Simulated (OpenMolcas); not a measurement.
# Mn³⁺ among point charges: CASSCF and CASPT2 levels and susceptibility

Aim: the splitting of the states of Mn³⁺ in the field of 6 point charges, its lowest levels with spin-orbit coupling and its magnetic susceptibility.

Program: OpenMolcas 26.06. Level of theory: state-averaged CASSCF and CASPT2, spin-orbit coupling by RASSI with atomic mean-field integrals. These are calculated values, not measurements, unless marked.

## 1. What is computed

```
Species                           : Mn³⁺ (manganese, Z = 25, 22 electrons)
Basis                             : ANO-RCC-VDZP [5s4p2d1f], 34 functions
Scalar Hamiltonian                : DKH2, point nucleus
Inactive shells                   : 1s 2s 2p 3s 3p
Active space                      : 4 electrons in 5 orbitals (3d)
Some configurations of this space : 3d4
Orbitals                          : optimised for each spin and parity, averaged over all roots
```

Outer shells as boxes (Hund's rule):

3d4
```
3d [↑ ][↑ ][↑ ][↑ ][  ]
```

The ion sits among 6 point charges of -2.2 e arranged as an octahedron (Oh), 2.19 Å from the ion.

Each step is its own input file, run in one work folder so that later steps find the files of earlier ones. Labels, J, g values, rates, χT and fits are worked out afterwards by a script from the matrices that RASSI stores. The input lists half of the charges; inversion (Group=XYZ) makes the rest.

## 2. GATEWAY and SEWARD: basis and integrals

Contents of a.inp:

```
&GATEWAY
Coord
1

Mn 0.0 0.0 0.0
Basis=ANO-RCC-VDZP
Group=XYZ
NoMove
AngMom=0.0 0.0 0.0
AMFI
XField
3 Angstrom 0
2.190000 0.000000 0.000000 -2.200000
0.000000 2.190000 0.000000 -2.200000
0.000000 0.000000 2.190000 -2.200000
&SEWARD
```

Started as:

```bash
OMP_NUM_THREADS=1 MOLCAS_MEM=1689 MOLCAS_PROJECT=a pymolcas a.inp > a.log
```

Standard output:

```text
Basis set label: MN.ANO-RCC...5S4P2D1F.

      Electronic valence basis set:
      ------------------
      Associated Effective Charge  25.000000 au
      Associated Actual Charge     25.000000 au
      Nuclear Model: Point charge

      Shell  nPrim  nBasis  Cartesian Spherical Contaminant
         s      21       5        X
         p      15       4        X
         d      10       2                 X
         f       6       1                 X
                  Relativistic Douglas-Kroll-Hess integrals:
                    - DKH order of Hamiltonian: 2
                    - DKH order of Properties : 0
                  Atomic mean-field integrals
```

## 3. CASSCF: quintets of even parity, 5 roots

Contents of a.inp:

```
&RASSCF
FileOrb=start.orb
Symmetry=1
Spin=5
nActEl=4 0 0
Inactive=3 6
Ras2=5 0
CIRoot=5 5 1
SDav=5
CIMx=300
Iter=120 100
PrWF=0.3
OrbListing=Nothing
MaxOrb=0
>>> COPY $Project.JobIph JOB001
```

Started as:

```bash
OMP_NUM_THREADS=1 MOLCAS_MEM=1689 MOLCAS_PROJECT=a pymolcas a.inp > a.log
```

start.orb holds the contracted functions of the basis, ordered by shell, or the orbitals of the step before.

Standard output, cut to the lines that bear on the results:

```text
[...]
      Number of active orbitals                  5
[...]
      Spin quantum number                      2.0
[...]
      Active orbitals                            5   0
[...]
      Number of CSFs                             5
      Number of root(s) required                 5
[...]
      Convergence after  8 iterations
[...]
      Natural orbitals and occupation numbers for root  1
      sym 1:   1.000000   1.000000   1.000000   0.000000   1.000000
      Natural orbitals and occupation numbers for root  2
      sym 1:   1.000000   1.000000   0.000000   1.000000   1.000000
      Natural orbitals and occupation numbers for root  3
      sym 1:   1.000000  -0.000000   1.000000   1.000000   1.000000
::    RASSCF root number  1 Total energy:  -1164.97964488
::    RASSCF root number  2 Total energy:  -1164.97964488
::    RASSCF root number  3 Total energy:  -1164.96818315
::    RASSCF root number  4 Total energy:  -1164.96818315
::    RASSCF root number  5 Total energy:  -1164.96818315
```

## 4. Reference wave functions, triplets of even parity, 45 roots

Contents of a.inp:

```
&RASSCF
FileOrb=start.orb
Symmetry=1
Spin=3
nActEl=4 0 0
Inactive=3 6
Ras2=5 0
CIRoot=45 45 1
SDav=45
CIMx=300
Iter=120 100
PrWF=0.3
OrbListing=Nothing
MaxOrb=0
>>> COPY $Project.JobIph JOB002
```

Started as:

```bash
OMP_NUM_THREADS=1 MOLCAS_MEM=1689 MOLCAS_PROJECT=a pymolcas a.inp > a.log
```

Standard output, cut to the lines that bear on the results:

```text
[...]
      Number of active orbitals                  5
[...]
      Spin quantum number                      1.0
[...]
      Active orbitals                            5   0
[...]
      Number of CSFs                            45
      Number of root(s) required                45
[...]
      Convergence after  7 iterations
[...]
      Natural orbitals and occupation numbers for root  1
      sym 1:   0.311355   1.561805   0.133352   0.997411   0.996076
      Natural orbitals and occupation numbers for root  2
      sym 1:   0.997523   1.561598   0.133070   0.311795   0.996014
      Natural orbitals and occupation numbers for root  3
      sym 1:   1.560947   0.997034   0.313146   0.132210   0.996662
::    RASSCF root number  1 Total energy:  -1164.87746938
::    RASSCF root number  2 Total energy:  -1164.87746938
::    RASSCF root number  3 Total energy:  -1164.87746938
[...]
::    RASSCF root number 27 Total energy:  -1164.83859084
::    RASSCF root number 28 Total energy:  -1164.82993657
::    RASSCF root number 29 Total energy:  -1164.82993657
::    RASSCF root number 30 Total energy:  -1164.82993657
```

## 5. CASSCF: singlets of even parity, 50 roots

Contents of a.inp:

```
&RASSCF
FileOrb=start.orb
Symmetry=1
Spin=1
nActEl=4 0 0
Inactive=3 6
Ras2=5 0
CIRoot=50 50 1
SDav=50
CIMx=300
Iter=120 100
PrWF=0.3
OrbListing=Nothing
MaxOrb=0
>>> COPY $Project.JobIph JOB003
```

Standard output, cut to the lines that bear on the results:

```text
[...]
      Number of active orbitals                  5
[...]
      Spin quantum number                      0.0
[...]
      Active orbitals                            5   0
[...]
      Number of CSFs                            50
      Number of root(s) required                50
[...]
      Convergence after  7 iterations
[...]
      Natural orbitals and occupation numbers for root  1
      sym 1:   1.648308   0.793941   0.140558   1.195352   0.221841
      Natural orbitals and occupation numbers for root  2
      sym 1:   1.625197   0.280781   0.113575   1.082028   0.898418
      Natural orbitals and occupation numbers for root  3
      sym 1:   0.160023   1.338106   0.201900   1.609476   0.690495
::    RASSCF root number  1 Total energy:  -1164.82471937
::    RASSCF root number  2 Total energy:  -1164.82471937
::    RASSCF root number  3 Total energy:  -1164.82471937
[...]
::    RASSCF root number 27 Total energy:  -1164.75766093
::    RASSCF root number 28 Total energy:  -1164.75766093
::    RASSCF root number 29 Total energy:  -1164.73156801
::    RASSCF root number 30 Total energy:  -1164.73156801
```

## 6. State interaction with spin-orbit coupling

Contents of a.inp:

```
&RASSI
NrOfJobIphs=3 5 45 50
1 2 3 4 5
1 2 3 4 5 6 7 8 9 10 11 12 13 14 15 16 17 18 19 20 21 22 23 24 25 26 27
28 29 30 31 32 33 34 35 36 37 38 39 40 41 42 43 44 45
1 2 3 4 5 6 7 8 9 10 11 12 13 14 15 16 17 18 19 20 21 22 23 24 25 26 27
28 29 30 31 32 33 34 35 36 37 38 39 40 41 42 43 44 45 46 47 48 49 50
IphNames
JOB001
JOB002
JOB003
EJob
SpinOrbit
DIPRint=1.0
SOCoupling=1000.0
Subsets=2
Property=9
'ANGMOM' 1 'ANGMOM' 2 'ANGMOM' 3 'MLTPL  1' 1 'MLTPL  1' 2 'MLTPL  1' 3
'AMFI' 1 'AMFI' 2 'AMFI' 3
SOProperty=3
'ANGMOM' 1 'ANGMOM' 2 'ANGMOM' 3
```

Started as:

```bash
OMP_NUM_THREADS=1 MOLCAS_MEM=1689 MOLCAS_PROJECT=a pymolcas a.inp > a.log
```

Standard output, cut to the lines that bear on the results:

```text
SPIN-FREE ENERGIES:
  (Shifted by EMIN (a.u.) =      -1164.9796448839)
 SF State       Relative EMIN(au)   Rel lowest level(eV)    D:o, cm**(-1)      L_eff
     1             0.0000000000        0.0000000000              0.0000         2.0
     2             0.0000000000        0.0000000000              0.0000         2.0
     3             0.0114617328        0.3118896391           2515.5596         2.0
     4             0.0114617328        0.3118896391           2515.5596         2.0
     5             0.0114617328        0.3118896391           2515.5596         2.0
     6             0.1021755082        2.7803372189          22424.9320         4.7
     7             0.1021755082        2.7803372189          22424.9320         4.7
     8             0.1021755082        2.7803372189          22424.9320         4.7
     9             0.1079722626        2.9380749418          23697.1725         5.0
    10             0.1079722626        2.9380749418          23697.1725         5.0
[...]
Eigenvalues of complex Hamiltonian:
   -----------------------------------
  (Shifted by EMIN (a.u.) =      -1164.9796448839)
 SO State       Relative EMIN(au)   Rel lowest level(eV)    D:o, cm**(-1)     J-value
     1            -0.0005556541        0.0000000000              0.0000         1.9
     2            -0.0004157821        0.0038061121             30.6984         2.3
     3            -0.0004157821        0.0038061121             30.6984         2.3
     4            -0.0004157821        0.0038061121             30.6984         1.5
     5            -0.0002735637        0.0076760713             61.9117         2.1
     6            -0.0002735637        0.0076760713             61.9117         2.2
     7            -0.0001634613        0.0106721099             86.0764         2.2
     8            -0.0001634613        0.0106721099             86.0764         2.3
     9            -0.0001634613        0.0106721099             86.0764         2.3
    10            -0.0000494569        0.0137743286            111.0975         2.4
    11             0.0105691201        0.3027205269           2441.6057         1.7
[...]
```

Time for these steps: 28 s (1 thread of Arm Neoverse V1, shared host).

Spin-free states, with their symmetry labels:

```csv
state,degeneracy,E (cm-1),free-ion L (%)
5E,2,0,D (100)
5T2,3,2516,D (100)
3T1,3,22425,H (81)
3E,2,23697,H (99)
3T2,3,24910,H (82)
3T1,3,24935,H (60)
3A2,1,27097,F (100)
3T1,3,27260,H (43)
3T2,3,28386,F (76)
3A1,1,29233,G (100)
3E,2,30678,G (98)
3T1,3,30690,F (51)
3T1,3,30958,G (44)
3T2,3,32857,G (92)
1T2,3,34002,I (72)
1E,2,34011,I (91)
1A2,1,35315,I (100)
1T2,3,36011,G (50)
1A1,1,36174,I (60)
1T1,3,36467,I (66)
1T2,3,37974,I (78)
3E,2,38689,D (98)
1E,2,39071,G (93)
3T2,3,40108,D (99)
```

With spin-orbit coupling:

```json
{"E (cm-1)": "0.0", "Degeneracy": "1", "Label": "A1", "2S+1": "5"}
{"E (cm-1)": "30.7", "Degeneracy": "3", "Label": "T1", "2S+1": "5"}
{"E (cm-1)": "61.9", "Degeneracy": "2", "Label": "E", "2S+1": "5"}
{"E (cm-1)": "86.1", "Degeneracy": "3", "Label": "T2", "2S+1": "5"}
{"E (cm-1)": "111.1", "Degeneracy": "1", "Label": "A2", "2S+1": "5"}
{"E (cm-1)": "2442", "Degeneracy": "3", "Label": "T2", "2S+1": "5"}
{"E (cm-1)": "2472", "Degeneracy": "3", "Label": "T1", "2S+1": "5"}
{"E (cm-1)": "2515", "Degeneracy": "1", "Label": "A1", "2S+1": "5"}
{"E (cm-1)": "2740", "Degeneracy": "3", "Label": "T1", "2S+1": "5"}
{"E (cm-1)": "2756", "Degeneracy": "2", "Label": "E", "2S+1": "5"}
{"E (cm-1)": "2915", "Degeneracy": "3", "Label": "T2", "2S+1": "5"}
{"E (cm-1)": "22444", "Degeneracy": "3", "Label": "T2", "2S+1": "3"}
{"E (cm-1)": "22472", "Degeneracy": "2", "Label": "E", "2S+1": "3"}
{"E (cm-1)": "22544", "Degeneracy": "1", "Label": "A1", "2S+1": "3"}
{"E (cm-1)": "22550", "Degeneracy": "3", "Label": "T1", "2S+1": "3"}
{"E (cm-1)": "23781", "Degeneracy": "3", "Label": "T1", "2S+1": "3"}
{"E (cm-1)": "23790", "Degeneracy": "3", "Label": "T2", "2S+1": "3"}
{"E (cm-1)": "24394", "Degeneracy": "1", "Label": "A1", "2S+1": "3"}
{"E (cm-1)": "24718", "Degeneracy": "3", "Label": "T1", "2S+1": "3"}
{"E (cm-1)": "24868", "Degeneracy": "2", "Label": "E", "2S+1": "3"}
{"E (cm-1)": "24936", "Degeneracy": "3", "Label": "T1", "2S+1": "3"}
{"E (cm-1)": "25089", "Degeneracy": "3", "Label": "T2", "2S+1": "3"}
{"E (cm-1)": "25185", "Degeneracy": "1", "Label": "A2", "2S+1": "3"}
{"E (cm-1)": "25352", "Degeneracy": "3", "Label": "T2", "2S+1": "3"}
```

The table of states holds 24 of 43 computed; the rest, higher up, is left out.

Powder χT (cm³ K/mol): 0.19 at 2 K, 0.48 at 5 K, 0.95 at 10 K, 1.59 at 20 K, 2.21 at 50 K, 2.45 at 100 K, 2.53 at 150 K, 2.58 at 200 K, 2.62 at 250 K, 2.65 at 300 K.

## 7. CASPT2: IPEA 0.25, imaginary shift 0.1 (closed shells correlated: 3s 3p)

Contents of a.inp:

```
>>> COPY JOB001 $Project.JobIph
&CASPT2
Multistate=5 1 2 3 4 5
NoMult
Frozen=2 3
IPEA=0.25
Imaginary=0.1
MaxIter=60
WThr=0.0 0.3 0.05
PrWF=0.5
NoMix
>>> COPY JOB002 $Project.JobIph
&CASPT2
Multistate=45 1 2 3 4 5 6 7 8 9 10 11 12 13 14 15 16 17 18 19 20 21 22
23 24 25 26 27 28 29 30 31 32 33 34 35 36 37 38 39 40 41 42 43 44 45
NoMult
Frozen=2 3
IPEA=0.25
Imaginary=0.1
MaxIter=60
WThr=0.0 0.3 0.05
PrWF=0.5
NoMix
>>> COPY JOB003 $Project.JobIph
&CASPT2
Multistate=50 1 2 3 4 5 6 7 8 9 10 11 12 13 14 15 16 17 18 19 20 21 22
23 24 25 26 27 28 29 30 31 32 33 34 35 36 37 38 39 40 41 42 43 44 45 46
47 48 49 50
NoMult
Frozen=2 3
IPEA=0.25
Imaginary=0.1
MaxIter=60
WThr=0.0 0.3 0.05
PrWF=0.5
NoMix
```

Started as:

```bash
OMP_NUM_THREADS=1 MOLCAS_MEM=1689 MOLCAS_PROJECT=a pymolcas a.inp > a.log
```

Standard output, cut to the lines that bear on the results:

```text
[...]
      Active orbitals                            5   0
[...]
      E2 (Variational):          -0.2605363086
      Total energy:           -1165.2401811925
[...]
::    CASPT2 Root  1     Total energy:  -1165.24018119
::    CASPT2 Root  2     Total energy:  -1165.24012304
[...]
::    CASPT2 Root 27     Total energy:  -1165.03582928
::    CASPT2 Root 28     Total energy:  -1165.03567766
::    CASPT2 Root 29     Total energy:  -1165.01755039
::    CASPT2 Root 30     Total energy:  -1165.01750094
```

Time for this run: 6.6 s (1 thread of Arm Neoverse V1, shared host).

SS-CASPT2: lowest energy less the reference's lowest, -0.2605 hartree; reference weights 0.946 to 0.962.

States without spin-orbit coupling:

```csv
state,degeneracy,E (cm-1),free-ion L (%)
5E,2,0,D (100)
5T2,3,2868,D (100)
3T1,3,21552,H (81)
3E,2,22651,H (99)
3T1,3,22706,H (60)
3T2,3,23495,H (82)
3A2,1,23948,F (100)
3T1,3,25219,H (43)
3T2,3,25975,F (76)
3A1,1,26303,G (100)
3E,2,28013,G (98)
3T1,3,28195,F (51)
3T1,3,28525,G (44)
3T2,3,30637,G (92)
1T2,3,32359,I (72)
1E,2,32487,I (91)
1T2,3,32958,G (50)
1A1,1,33144,I (60)
3E,2,33521,D (98)
1A2,1,33660,I (100)
1T1,3,33988,I (66)
3T2,3,35014,D (99)
1E,2,35533,G (93)
1T2,3,36432,I (78)
```

With spin-orbit coupling:

```json
{"E (cm-1)": "0", "Degeneracy": "1", "Label": "A1", "2S+1": "5"}
{"E (cm-1)": "28", "Degeneracy": "3", "Label": "T1", "2S+1": "5"}
{"E (cm-1)": "56", "Degeneracy": "2", "Label": "E", "2S+1": "5"}
{"E (cm-1)": "78", "Degeneracy": "3", "Label": "T2", "2S+1": "5"}
{"E (cm-1)": "100", "Degeneracy": "1", "Label": "A2", "2S+1": "5"}
{"E (cm-1)": "2780", "Degeneracy": "3", "Label": "T2", "2S+1": "5"}
{"E (cm-1)": "2810", "Degeneracy": "3", "Label": "T1", "2S+1": "5"}
{"E (cm-1)": "2840", "Degeneracy": "1", "Label": "A1", "2S+1": "5"}
{"E (cm-1)": "3080", "Degeneracy": "3", "Label": "T1", "2S+1": "5"}
{"E (cm-1)": "3090", "Degeneracy": "2", "Label": "E", "2S+1": "5"}
{"E (cm-1)": "3250", "Degeneracy": "3", "Label": "T2", "2S+1": "5"}
{"E (cm-1)": "21540", "Degeneracy": "1", "Label": "A1", "2S+1": "3"}
{"E (cm-1)": "21540", "Degeneracy": "3", "Label": "T2", "2S+1": "3"}
{"E (cm-1)": "21580", "Degeneracy": "2", "Label": "E", "2S+1": "3"}
{"E (cm-1)": "21650", "Degeneracy": "3", "Label": "T1", "2S+1": "3"}
{"E (cm-1)": "22270", "Degeneracy": "1", "Label": "A1", "2S+1": "3"}
{"E (cm-1)": "22490", "Degeneracy": "3", "Label": "T1", "2S+1": "3"}
{"E (cm-1)": "22710", "Degeneracy": "3", "Label": "T1", "2S+1": "3"}
{"E (cm-1)": "22730", "Degeneracy": "3", "Label": "T2", "2S+1": "3"}
{"E (cm-1)": "23110", "Degeneracy": "2", "Label": "E", "2S+1": "3"}
{"E (cm-1)": "23120", "Degeneracy": "3", "Label": "T2", "2S+1": "3"}
{"E (cm-1)": "23440", "Degeneracy": "2", "Label": "E", "2S+1": "3"}
{"E (cm-1)": "23510", "Degeneracy": "3", "Label": "T1", "2S+1": "3"}
{"E (cm-1)": "23660", "Degeneracy": "3", "Label": "T2", "2S+1": "3"}
```

Powder χT (cm³ K/mol): 0.22 at 2 K, 0.56 at 5 K, 1.09 at 10 K, 1.74 at 20 K, 2.32 at 50 K, 2.52 at 100 K, 2.59 at 150 K, 2.63 at 200 K, 2.66 at 250 K, 2.69 at 300 K.

## 8. The methods side by side

A. CASSCF
B. SS-CASPT2, IPEA 0.25, imaginary shift 0.1 (closed shells correlated: 3s 3p)

```csv
method,ground state,first state of that spin (cm-1),first gap with spin-orbit (cm-1),χT at 300 K
A,5E,5T2 2516,30.7,2.65
B,5E,5T2 2868,27.7,2.69
```

## 9. Summary of results

| quantity | value |
| --- | --- |
| method | SS-CASPT2, IPEA 0.25, imaginary shift 0.1 (closed shells correlated: 3s 3p) |
| spin-free ground state | 5E, 2-fold in its orbital part |
| first state of the same spin within the active space | 5T2 at 2870 cm⁻¹ |
| lowest level | 1-fold A1 |
| next level | 27.7 cm⁻¹ |
| χT at 300 K | 2.69 cm³ K/mol |
| effective moment at 300 K | 4.64 μB |

Cost by method:

```csv
method,time of its own steps,time with the reference
A. CASSCF,28 s,28 s
"B. SS-CASPT2, IPEA 0.25, imaginary shift 0.1, +3s 3p",6.6 s,35 s
```

Times are of one thread on a shared host.

The spin-free ground state (5E) comes to 100 % from free-ion D terms and keeps the highest spin of the shell. χT at 300 K is 2.69, against 3.01 cm³ K/mol for the spin alone, so spin-orbit coupling lowers it. An active space of the d shell alone favours high spin; real ions in strong fields can be low spin. CASPT2 does not keep the components of a term degenerate, and the means are used. An orbital doublet at a regular site is open to a Jahn-Teller distortion, which this geometry leaves out. The field of point charges can differ much from that of real complexes. With metal d orbitals alone active, the gaps between spin states are rough; where two lie within a few thousand cm-1, their order is open. This is an electrostatic model: the charges have no orbitals.
